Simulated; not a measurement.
# AlAsH2 (triplet): PBE, r2SCAN, PBE0, B3LYP, wB97M-V, B2PLYP over vertical spin and charge gaps, cc-pVTZ

How well do these functionals follow the top wave-function level for AlAsH2 (triplet) over vertical spin and charge gaps?

Method: cc-pVTZ, all electrons in the functionals, frozen cores in the correlation of double hybrids and RPA; program: unnamed code, Gaussian basis.

Plan: PBE, r2SCAN, PBE0, B3LYP, wB97M-V, B2PLYP, at charge 0, triplet; charge 0, singlet; charge 0, quintet; charge 1, doublet; charge 1, quartet.

16 further runs of the same task are left out: 10 for a known fault of the program, 6 set aside as unsound or not needed.

### 1 The system

The geometry is a PBE0/def2-TZVP stationary point (not a proven minimum). No spin-orbit coupling is included. The filled d shell of As may be among the frozen orbitals whatever the setting's name suggests; the logs give the count.

4 atoms, charge 0, spin multiplicity 3.

Atoms are counted from 1 here; the program's logs count them from 0.

Bond lengths: Al1–As2 2.470 Å, As2–H3 1.524 Å, As2–H4 1.524 Å. Angles: Al1–As2–H3 96.8°, Al1–As2–H4 96.8°, H3–As2–H4 92.8°.

No dispersion term is added; wB97M-V holds VV10 nonlocal correlation. B3LYP takes the VWN-RPA correlation.

The geometry shown and the zero of energy belong to the point charge 0, triplet. The yardstick, UCCSDT(Q), and other wave-function levels (R restricted, U unrestricted, valence and pair active spaces) come from earlier runs.

### 2 PBE, charge 0, triplet

Input file in.yaml:

```yaml
crystal:
  periodic: [false, false, false]
  atoms:
    - {symbol: Al, position_ang: [0.036540, 0.000000, 1.832106]}
    - {symbol: As, position_ang: [-0.039784, 0.000000, -0.636952]}
    - {symbol: H, position_ang: [0.989539, 1.103858, -0.849067]}
    - {symbol: H, position_ang: [0.989541, -1.103856, -0.849067]}
basis:
  gaussian: {orbitals: cc-pVTZ}
magnetization: {spin_polarized: true, initial_magnetization: 2}
hamiltonian: {xc: {name: PBE}}
output: {orbitals: {seedname: orbitals}}
```

The run is started by

```sh
$ dft run in.yaml --threads 2 --pin off --events-out ev --progress --plain --max-ram 24576MiB --backend cuda --devices 0, --max-vram 18GiB
```

Output, shortened:

```text
Functional definition: PBE
  name "PBE"
  cite "Perdew, Burke & Ernzerhof, Phys. Rev. Lett. 77, 3865 (1996) doi:10.1103/PhysRevLett.77.3865"
  parent pbe
[...]
764 factors; their error is unknown
[...]
mean field -67457.00415126 eV, -2478.9991785592 hartree, gradient 6.3e-6 eV, S^2 2.003746; 5 other end points of the search recorded, 0 dependent functions left out
reference -67457.00418771 eV, -2478.9991798987 hartree; 25, 23 occupied and 80, 82 virtual orbitals, 764 factors
Total energy: -67457.00418771 eV, -2478.9991798987 hartree
```

Wall time 5.5 s (1 × H100 (card shared with other runs) with 2 threads of AMD EPYC 7R13, shared host); peak host memory 0.77 GiB.

From the report: ⟨S²⟩ of the determinant 2.004 (pure triplet: 2.00).

### 3 PBE, charge 0, singlet

in.yaml, as its differences from that of step 2:

```diff
@@ -9,3 +9,3 @@
   gaussian: {orbitals: cc-pVTZ}
-magnetization: {spin_polarized: true, initial_magnetization: 2}
+magnetization: {spin_polarized: true, initial_magnetization: 0}
 hamiltonian: {xc: {name: PBE}}
```

The run is started by

```sh
$ dft run in.yaml --threads 1 --pin off --events-out ev --progress --plain --max-ram 4096MiB --backend cpu
```

Output, shortened:

```text
Functional definition: PBE
  name "PBE"
  cite "Perdew, Burke & Ernzerhof, Phys. Rev. Lett. 77, 3865 (1996) doi:10.1103/PhysRevLett.77.3865"
  parent pbe
[...]
764 factors; their error is unknown
[...]
mean field -67458.49494462 eV, -2479.0539642046 hartree, gradient 5.6e-6 eV, S^2 0.000000; 5 other end points of the search recorded, 0 dependent functions left out
reference -67458.49497645 eV, -2479.0539653745 hartree; 24, 24 occupied and 81, 81 virtual orbitals, 764 factors
Total energy: -67458.49497645 eV, -2479.0539653745 hartree
```

Wall time 4.7 s (1 thread of AMD EPYC 7R13, shared host).

From the report: ⟨S²⟩ of the determinant 0.000 (pure singlet: 0.00).

From charge 0, triplet: -34.4 kcal/mol.

### 4 PBE, charge 0, quintet

in.yaml, as its differences from that of step 3:

```diff
@@ -9,3 +9,3 @@
   gaussian: {orbitals: cc-pVTZ}
-magnetization: {spin_polarized: true, initial_magnetization: 0}
+magnetization: {spin_polarized: true, initial_magnetization: 4}
 hamiltonian: {xc: {name: PBE}}
```

The run is started by

```sh
$ dft run in.yaml --threads 2 --pin off --events-out ev --progress --plain --max-ram 24576MiB --backend cuda --devices 0, --max-vram 18GiB
```

Output, shortened:

```text
Functional definition: PBE
  name "PBE"
  cite "Perdew, Burke & Ernzerhof, Phys. Rev. Lett. 77, 3865 (1996) doi:10.1103/PhysRevLett.77.3865"
  parent pbe
[...]
764 factors; their error is unknown
[...]
mean field -67453.04545581 eV, -2478.8536991847 hartree, gradient 5.4e-5 eV, S^2 6.002451; 4 other end points of the search recorded, 0 dependent functions left out
reference -67453.04549337 eV, -2478.8537005648 hartree; 26, 22 occupied and 79, 83 virtual orbitals, 764 factors
Total energy: -67453.04549337 eV, -2478.8537005648 hartree
```

It took 8.5 s on 1 × H100 (card shared with other runs) with 2 threads of AMD EPYC 7R13, shared host; peak host memory 0.77 GiB.

From the report: ⟨S²⟩ of the determinant 6.002 (pure quintet: 6.00).

From charge 0, triplet: +91.3 kcal/mol.

### 5 PBE, charge 1, doublet

in.yaml, as its differences from that of step 4:

```diff
@@ -9,3 +9,4 @@
   gaussian: {orbitals: cc-pVTZ}
-magnetization: {spin_polarized: true, initial_magnetization: 4}
+total_charge: 1
+magnetization: {spin_polarized: true, initial_magnetization: 1}
 hamiltonian: {xc: {name: PBE}}
```

The command is unchanged.

Output, shortened:

```text
Functional definition: PBE
  name "PBE"
  cite "Perdew, Burke & Ernzerhof, Phys. Rev. Lett. 77, 3865 (1996) doi:10.1103/PhysRevLett.77.3865"
  parent pbe
[...]
764 factors; their error is unknown
[...]
mean field -67451.02553924 eV, -2478.7794686200 hartree, gradient 5.2e-5 eV, S^2 0.756945; 0 other end points of the search recorded, 0 dependent functions left out
reference -67451.02557661 eV, -2478.7794699933 hartree; 24, 23 occupied and 81, 82 virtual orbitals, 764 factors
Total energy: -67451.02557661 eV, -2478.7794699933 hartree
```

It took 3.7 s on 1 × H100 (card shared with other runs) with 2 threads of AMD EPYC 7R13, shared host; peak host memory 0.76 GiB.

From the report: ⟨S²⟩ of the determinant 0.757 (pure doublet: 0.75).

From charge 0, triplet: +137.9 kcal/mol.

### 6 PBE, charge 1, quartet

in.yaml, as its differences from that of step 5:

```diff
@@ -10,3 +10,3 @@
 total_charge: 1
-magnetization: {spin_polarized: true, initial_magnetization: 1}
+magnetization: {spin_polarized: true, initial_magnetization: 3}
 hamiltonian: {xc: {name: PBE}}
```

Launched as before.

Output, shortened:

```text
Functional definition: PBE
  name "PBE"
  cite "Perdew, Burke & Ernzerhof, Phys. Rev. Lett. 77, 3865 (1996) doi:10.1103/PhysRevLett.77.3865"
  parent pbe
[...]
764 factors; their error is unknown
[...]
mean field -67447.19350913 eV, -2478.6386441106 hartree, gradient 4.5e-6 eV, S^2 3.752903; 4 other end points of the search recorded, 0 dependent functions left out
reference -67447.19354978 eV, -2478.6386456045 hartree; 25, 22 occupied and 80, 83 virtual orbitals, 764 factors
Total energy: -67447.19354978 eV, -2478.6386456045 hartree
```

Wall time 3.4 s (1 × H100 (card shared with other runs) with 2 threads of AMD EPYC 7R13, shared host); peak host memory 0.77 GiB.

From the report: ⟨S²⟩ of the determinant 3.753 (pure quartet: 3.75).

From charge 0, triplet: +226.2 kcal/mol.

### 7 r2SCAN, charge 0, triplet

in.yaml, as its differences from that of step 6:

```diff
@@ -9,5 +9,3 @@
   gaussian: {orbitals: cc-pVTZ}
-total_charge: 1
-magnetization: {spin_polarized: true, initial_magnetization: 3}
-hamiltonian: {xc: {name: PBE}}
-output: {orbitals: {seedname: orbitals}}
+magnetization: {spin_polarized: true, initial_magnetization: 2}
+hamiltonian: {xc: {name: r2SCAN}}
```

Same command.

Output, shortened:

```text
Functional definition: r2SCAN
  name "r2SCAN"
  cite "Furness, Kaplan, Ning, Perdew & Sun, J. Phys. Chem. Lett. 11, 8208 (2020) doi:10.1021/acs.jpclett.0c02405"
  cite "Furness, Kaplan, Ning, Perdew & Sun, J. Phys. Chem. Lett. 11, 9248 (2020) doi:10.1021/acs.jpclett.0c03077"
  parent r2scan
[...]
764 factors; their error is unknown
[...]
mean field -67468.95626881 eV, -2479.4384107776 hartree, gradient 1.1e-5 eV, S^2 2.009478; 4 other end points of the search recorded, 0 dependent functions left out
reference -67468.95628308 eV, -2479.4384113022 hartree; 25, 23 occupied and 80, 82 virtual orbitals, 764 factors
Total energy: -67468.95628308 eV, -2479.4384113022 hartree
```

Wall time 4 s (1 × H100 (card shared with other runs) with 2 threads of AMD EPYC 7R13, shared host); peak host memory 0.8 GiB.

From the report: ⟨S²⟩ of the determinant 2.009 (pure triplet: 2.00).

### 8 r2SCAN, charge 0, singlet

in.yaml, as its differences from that of step 7:

```diff
@@ -9,3 +9,4 @@
   gaussian: {orbitals: cc-pVTZ}
-magnetization: {spin_polarized: true, initial_magnetization: 2}
+magnetization: {spin_polarized: true, initial_magnetization: 0}
 hamiltonian: {xc: {name: r2SCAN}}
+output: {forces: true}
```

The run is started by

```sh
$ dft run in.yaml --threads 1 --pin off --events-out ev --progress --plain --max-ram 4096MiB --backend cpu
```

Output, shortened:

```text
Functional definition: r2SCAN
  name "r2SCAN"
  cite "Furness, Kaplan, Ning, Perdew & Sun, J. Phys. Chem. Lett. 11, 8208 (2020) doi:10.1021/acs.jpclett.0c02405"
  cite "Furness, Kaplan, Ning, Perdew & Sun, J. Phys. Chem. Lett. 11, 9248 (2020) doi:10.1021/acs.jpclett.0c03077"
  parent r2scan
[...]
764 factors; their error is unknown
[...]
Total energy: -67470.29807603 eV, -2479.4877212836 hartree
Atom 0 at     0.036540     0.000000     1.832106 Å, force     0.117576     0.000000     0.427460 eV/Å
Atom 1 at    -0.039784     0.000000    -0.636952 Å, force     0.007672     0.000000    -0.703606 eV/Å
Atom 2 at     0.989539     1.103858    -0.849067 Å, force    -0.062624    -0.028118     0.138073 eV/Å
Atom 3 at     0.989541    -1.103856    -0.849067 Å, force    -0.062624     0.028118     0.138073 eV/Å
Dipole moment:     0.088775     0.000000     0.170879 e Å
```

It took 12 s on 1 thread of AMD EPYC 7R13, shared host; peak memory 0.26 GiB.

From the report: ⟨S²⟩ of the determinant 0.000 (pure singlet: 0.00).

From charge 0, triplet: -30.9 kcal/mol.

### 9 r2SCAN, charge 0, quintet

in.yaml, as its differences from that of step 8:

```diff
@@ -9,3 +9,3 @@
   gaussian: {orbitals: cc-pVTZ}
-magnetization: {spin_polarized: true, initial_magnetization: 0}
+magnetization: {spin_polarized: true, initial_magnetization: 4}
 hamiltonian: {xc: {name: r2SCAN}}
```

The run is started by

```sh
$ dft run in.yaml --threads 2 --pin off --events-out ev --progress --plain --max-ram 24576MiB --backend cuda --devices 0, --max-vram 18GiB
```

Output:

```text
Functional definition: r2SCAN
  name "r2SCAN"
  cite "Furness, Kaplan, Ning, Perdew & Sun, J. Phys. Chem. Lett. 11, 8208 (2020) doi:10.1021/acs.jpclett.0c02405"
  cite "Furness, Kaplan, Ning, Perdew & Sun, J. Phys. Chem. Lett. 11, 9248 (2020) doi:10.1021/acs.jpclett.0c03077"
  parent r2scan
  parameter k0 = 0.174
  parameter k1 = 0.065
  parameter a1 = 4.9479
  exchange = r2scan_x(k0 = k0, k1 = k1, a1 = a1)
  correlation = r2scan_c
764 factors; their error is unknown
mean field evaluation 1: about -67464.1910 eV, gradient 1.1e1 eV
mean field evaluation 2: about -67464.5434 eV, gradient 1.0e1 eV
mean field evaluation 4: about -67465.2693 eV, gradient 6.5e-1 eV
mean field evaluation 8: about -67465.2770 eV, gradient 7.0e-2 eV
mean field evaluation 16: about -67465.2629 eV, gradient 2.8e-4 eV
mean field -67465.26294188 eV, -2479.3026835166 hartree, gradient 3.3e-5 eV, S^2 6.006225; 0 other end points of the search recorded, 0 dependent functions left out
the calculation of the forces begins
reference -67465.26295593 eV, -2479.3026840327 hartree; 26, 22 occupied and 79, 83 virtual orbitals, 764 factors
Total energy: -67465.26295593 eV, -2479.3026840327 hartree
Atom 0 at     0.036540     0.000000     1.832106 Å, force    -0.710004    -0.000001     0.738022 eV/Å
Atom 1 at    -0.039784     0.000000    -0.636952 Å, force     1.025727     0.000001     0.954742 eV/Å
Atom 2 at     0.989539     1.103858    -0.849067 Å, force    -0.157862     0.094509    -0.846382 eV/Å
Atom 3 at     0.989541    -1.103856    -0.849067 Å, force    -0.157861    -0.094509    -0.846382 eV/Å
Dipole moment:     0.086321     0.000000    -0.688439 e Å
```

Wall time 5.5 s (1 × H100 (card shared with other runs) with 2 threads of AMD EPYC 7R13, shared host); peak host memory 0.79 GiB.

From the report: ⟨S²⟩ of the determinant 6.006 (pure quintet: 6.00).

From charge 0, triplet: +85.2 kcal/mol.

### 10 r2SCAN, charge 1, doublet

in.yaml, as its differences from that of step 9:

```diff
@@ -9,4 +9,4 @@
   gaussian: {orbitals: cc-pVTZ}
-magnetization: {spin_polarized: true, initial_magnetization: 4}
+total_charge: 1
+magnetization: {spin_polarized: true, initial_magnetization: 1}
 hamiltonian: {xc: {name: r2SCAN}}
-output: {forces: true}
```

Same command.

Output, shortened:

```text
Functional definition: r2SCAN
  name "r2SCAN"
  cite "Furness, Kaplan, Ning, Perdew & Sun, J. Phys. Chem. Lett. 11, 8208 (2020) doi:10.1021/acs.jpclett.0c02405"
  cite "Furness, Kaplan, Ning, Perdew & Sun, J. Phys. Chem. Lett. 11, 9248 (2020) doi:10.1021/acs.jpclett.0c03077"
  parent r2scan
[...]
764 factors; their error is unknown
[...]
mean field -67462.84666116 eV, -2479.2138868379 hartree, gradient 6.1e-5 eV, S^2 0.769387; 0 other end points of the search recorded, 0 dependent functions left out
reference -67462.84667613 eV, -2479.2138873878 hartree; 24, 23 occupied and 81, 82 virtual orbitals, 764 factors
Total energy: -67462.84667613 eV, -2479.2138873878 hartree
```

Run time: 5.5 s. Hardware: 1 × H100 (card shared with other runs) with 2 threads of AMD EPYC 7R13, shared host; peak host memory 0.79 GiB.

From the report: ⟨S²⟩ of the determinant 0.769 (pure doublet: 0.75).

From charge 0, triplet: +140.9 kcal/mol.

### 11 r2SCAN, charge 1, quartet

in.yaml, as its differences from that of step 10:

```diff
@@ -10,3 +10,4 @@
 total_charge: 1
-magnetization: {spin_polarized: true, initial_magnetization: 1}
+magnetization: {spin_polarized: true, initial_magnetization: 3}
 hamiltonian: {xc: {name: r2SCAN}}
+output: {forces: true}
```

Launched as before.

Output:

```text
Functional definition: r2SCAN
  name "r2SCAN"
  cite "Furness, Kaplan, Ning, Perdew & Sun, J. Phys. Chem. Lett. 11, 8208 (2020) doi:10.1021/acs.jpclett.0c02405"
  cite "Furness, Kaplan, Ning, Perdew & Sun, J. Phys. Chem. Lett. 11, 9248 (2020) doi:10.1021/acs.jpclett.0c03077"
  parent r2scan
  parameter k0 = 0.174
  parameter k1 = 0.065
  parameter a1 = 4.9479
  exchange = r2scan_x(k0 = k0, k1 = k1, a1 = a1)
  correlation = r2scan_c
764 factors; their error is unknown
mean field evaluation 1: about -67454.4053 eV, gradient 2.0e1 eV
mean field evaluation 2: about -67443.0781 eV, gradient 4.0e1 eV
mean field evaluation 4: about -67459.2205 eV, gradient 2.6e0 eV
mean field evaluation 8: about -67459.2789 eV, gradient 1.4e-1 eV
mean field evaluation 16: about -67459.2647 eV, gradient 4.3e-4 eV
mean field evaluation 32: about -67459.1370 eV, gradient 1.6e-6 eV
mean field -67459.26474143 eV, -2479.0822537157 hartree, gradient 5.1e-6 eV, S^2 3.756912; 4 other end points of the search recorded, 0 dependent functions left out
the calculation of the forces begins
reference -67459.26475683 eV, -2479.0822542817 hartree; 25, 22 occupied and 80, 83 virtual orbitals, 764 factors
Total energy: -67459.26475683 eV, -2479.0822542817 hartree
Atom 0 at     0.036540     0.000000     1.832106 Å, force    -0.684019    -0.000001     0.551594 eV/Å
Atom 1 at    -0.039784     0.000000    -0.636952 Å, force     1.737146     0.000002     0.913054 eV/Å
Atom 2 at     0.989539     1.103858    -0.849067 Å, force    -0.526564     0.174936    -0.732324 eV/Å
Atom 3 at     0.989541    -1.103856    -0.849067 Å, force    -0.526564    -0.174937    -0.732324 eV/Å
Dipole moment:     0.104725     0.000000     0.418505 e Å
```

Run time: 4.8 s. Hardware: 1 × H100 (card shared with other runs) with 2 threads of AMD EPYC 7R13, shared host; peak host memory 0.8 GiB.

From the report: ⟨S²⟩ of the determinant 3.757 (pure quartet: 3.75).

From charge 0, triplet: +223.5 kcal/mol.

### 12 PBE0, charge 0, triplet

in.yaml, as its differences from that of step 11:

```diff
@@ -9,5 +9,4 @@
   gaussian: {orbitals: cc-pVTZ}
-total_charge: 1
-magnetization: {spin_polarized: true, initial_magnetization: 3}
-hamiltonian: {xc: {name: r2SCAN}}
-output: {forces: true}
+magnetization: {spin_polarized: true, initial_magnetization: 2}
+hamiltonian: {xc: {name: PBE0}}
+output: {orbitals: {seedname: orbitals}}
```

Same command.

Output, shortened:

```text
Functional definition: PBE0
  name "PBE0"
  cite "Adamo & Barone, J. Chem. Phys. 110, 6158 (1999) doi:10.1063/1.478522"
  cite "Perdew, Burke & Ernzerhof, Phys. Rev. Lett. 77, 3865 (1996) doi:10.1103/PhysRevLett.77.3865"
  parent pbe
[...]
829 factors; their error is unknown
[...]
mean field -67459.42675424 eV, -2479.0882075764 hartree, gradient 7.1e-6 eV, S^2 2.007307; 1 other end points of the search recorded, 0 dependent functions left out
reference -67459.42678178 eV, -2479.0882085885 hartree; 25, 23 occupied and 80, 82 virtual orbitals, 829 factors
Total energy: -67459.42678178 eV, -2479.0882085885 hartree
```

Wall time 6 s (1 × H100 (card shared with other runs) with 2 threads of AMD EPYC 7R13, shared host); peak host memory 0.79 GiB.

From the report: ⟨S²⟩ of the determinant 2.007 (pure triplet: 2.00).

### 13 PBE0, charge 0, singlet

in.yaml, as its differences from that of step 12:

```diff
@@ -9,4 +9,4 @@
   gaussian: {orbitals: cc-pVTZ}
-magnetization: {spin_polarized: true, initial_magnetization: 2}
+magnetization: {spin_polarized: true, initial_magnetization: 0}
 hamiltonian: {xc: {name: PBE0}}
-output: {orbitals: {seedname: orbitals}}
+output: {forces: true, orbitals: {seedname: orbitals}}
```

The run is started by

```sh
$ dft run in.yaml --threads 1 --pin off --events-out ev --progress --plain --max-ram 4096MiB --backend cpu
```

Output, shortened:

```text
Functional definition: PBE0
  name "PBE0"
  cite "Adamo & Barone, J. Chem. Phys. 110, 6158 (1999) doi:10.1063/1.478522"
  cite "Perdew, Burke & Ernzerhof, Phys. Rev. Lett. 77, 3865 (1996) doi:10.1103/PhysRevLett.77.3865"
  parent pbe
[...]
829 factors; their error is unknown
[...]
mean field -67460.91056171 eV, -2479.1427364952 hartree, gradient 2.0e-5 eV, S^2 0.000000; 2 other end points of the search recorded, 0 dependent functions left out
[...]
Total energy: -67460.91058567 eV, -2479.1427373757 hartree
Atom 0 at     0.036540     0.000000     1.832106 Å, force     0.118844     0.000000     0.460761 eV/Å
Atom 1 at    -0.039784     0.000000    -0.636952 Å, force    -0.037595    -0.000000    -0.728419 eV/Å
Atom 2 at     0.989539     1.103858    -0.849067 Å, force    -0.040625     0.007670     0.133829 eV/Å
Atom 3 at     0.989541    -1.103856    -0.849067 Å, force    -0.040625    -0.007670     0.133829 eV/Å
Dipole moment:     0.085277     0.000000     0.192017 e Å
```

It took 4.3 s on 1 thread of AMD EPYC 7R13, shared host; peak memory 0.26 GiB.

From the report: ⟨S²⟩ of the determinant 0.000 (pure singlet: 0.00).

From charge 0, triplet: -34.2 kcal/mol.

### 14 PBE0, charge 0, quintet

in.yaml, as its differences from that of step 13:

```diff
@@ -9,3 +9,3 @@
   gaussian: {orbitals: cc-pVTZ}
-magnetization: {spin_polarized: true, initial_magnetization: 0}
+magnetization: {spin_polarized: true, initial_magnetization: 4}
 hamiltonian: {xc: {name: PBE0}}
```

The run is started by

```sh
$ dft run in.yaml --threads 2 --pin off --events-out ev --progress --plain --max-ram 24576MiB --backend cuda --devices 0, --max-vram 18GiB
```

Output, shortened:

```text
Functional definition: PBE0
  name "PBE0"
  cite "Adamo & Barone, J. Chem. Phys. 110, 6158 (1999) doi:10.1063/1.478522"
  cite "Perdew, Burke & Ernzerhof, Phys. Rev. Lett. 77, 3865 (1996) doi:10.1103/PhysRevLett.77.3865"
  parent pbe
[...]
829 factors; their error is unknown
[...]
mean field -67455.56853019 eV, -2478.9464204580 hartree, gradient 5.7e-5 eV, S^2 6.003546; 0 other end points of the search recorded, 0 dependent functions left out
[...]
Total energy: -67455.56855848 eV, -2478.9464214975 hartree
Atom 0 at     0.036540     0.000000     1.832106 Å, force    -0.722975    -0.000001     0.708347 eV/Å
Atom 1 at    -0.039784     0.000000    -0.636952 Å, force     1.154581     0.000001     0.989448 eV/Å
Atom 2 at     0.989539     1.103858    -0.849067 Å, force    -0.215803     0.118446    -0.848898 eV/Å
Atom 3 at     0.989541    -1.103856    -0.849067 Å, force    -0.215803    -0.118447    -0.848898 eV/Å
Dipole moment:     0.080575     0.000000    -0.727894 e Å
```

Run time: 4.8 s. Hardware: 1 × H100 (card shared with other runs) with 2 threads of AMD EPYC 7R13, shared host; peak host memory 0.79 GiB.

From the report: ⟨S²⟩ of the determinant 6.004 (pure quintet: 6.00).

From charge 0, triplet: +89.0 kcal/mol.

The fields below are evaluated on a grid from the run's orbitals.

Frontier orbitals at PBE0/cc-pVTZ (alpha spin), with the share of their density that lies nearest to each atom:

```
orbital  energy (eV)                                     lies on
 HOMO-1        -4.16    Al1 80 %; As2 7 %; H3, H4 about 7 % each
   HOMO        -4.02                           Al1 85 %; As2 7 %
   LUMO        -0.61  As2 45 %; H3, H4 about 21 % each; Al1 12 %
```

ELF in a plane through or near 3 of the atoms.

Values, 10 rows by 14 columns:
```
0.00 0.00 0.00 0.00 0.00 0.00 0.00 0.00 0.00 0.00 0.00 0.00 0.00 0.00
0.00 0.00 0.00 0.00 0.00 0.02 0.01 0.00 0.01 0.11 0.15 0.08 0.01 0.00
0.00 0.00 0.00 0.02 0.67 0.94 0.79 0.03 0.07 0.56 0.72 0.59 0.20 0.01
0.00 0.00 0.00 0.12 0.91 1.00 0.99 0.30 0.20 0.67 0.83 0.79 0.45 0.05
0.00 0.00 0.00 0.05 0.58 0.91 0.72 0.45 0.49 0.08 0.14 0.35 0.45 0.07
0.00 0.00 0.00 0.03 0.23 0.50 0.25 0.36 0.56 0.44 0.83 0.12 0.41 0.07
0.00 0.00 0.00 0.10 0.86 0.99 0.98 0.40 0.32 0.47 0.53 0.74 0.48 0.06
0.00 0.00 0.00 0.06 0.85 0.98 0.94 0.11 0.10 0.65 0.81 0.71 0.32 0.03
0.00 0.00 0.00 0.00 0.14 0.47 0.21 0.01 0.04 0.34 0.44 0.30 0.07 0.00
0.00 0.00 0.00 0.00 0.00 0.00 0.00 0.00 0.00 0.03 0.04 0.02 0.00 0.00
```
The map spans 9.2 Å across and 7.4 Å up, centred on the molecule. Atoms in the plane (x, y in Å): Al1 (2.0, 0.0), H3 (-0.8, 1.1), H4 (-0.8, -1.1).

On the surface of density 0.002 e/bohr³ the electrostatic potential runs from -0.77 V near Al1 to 1.72 V near As2.

The spin density lies nearest to Al1 67 %; As2 23 %.

(Continued in part 2 of 3.)
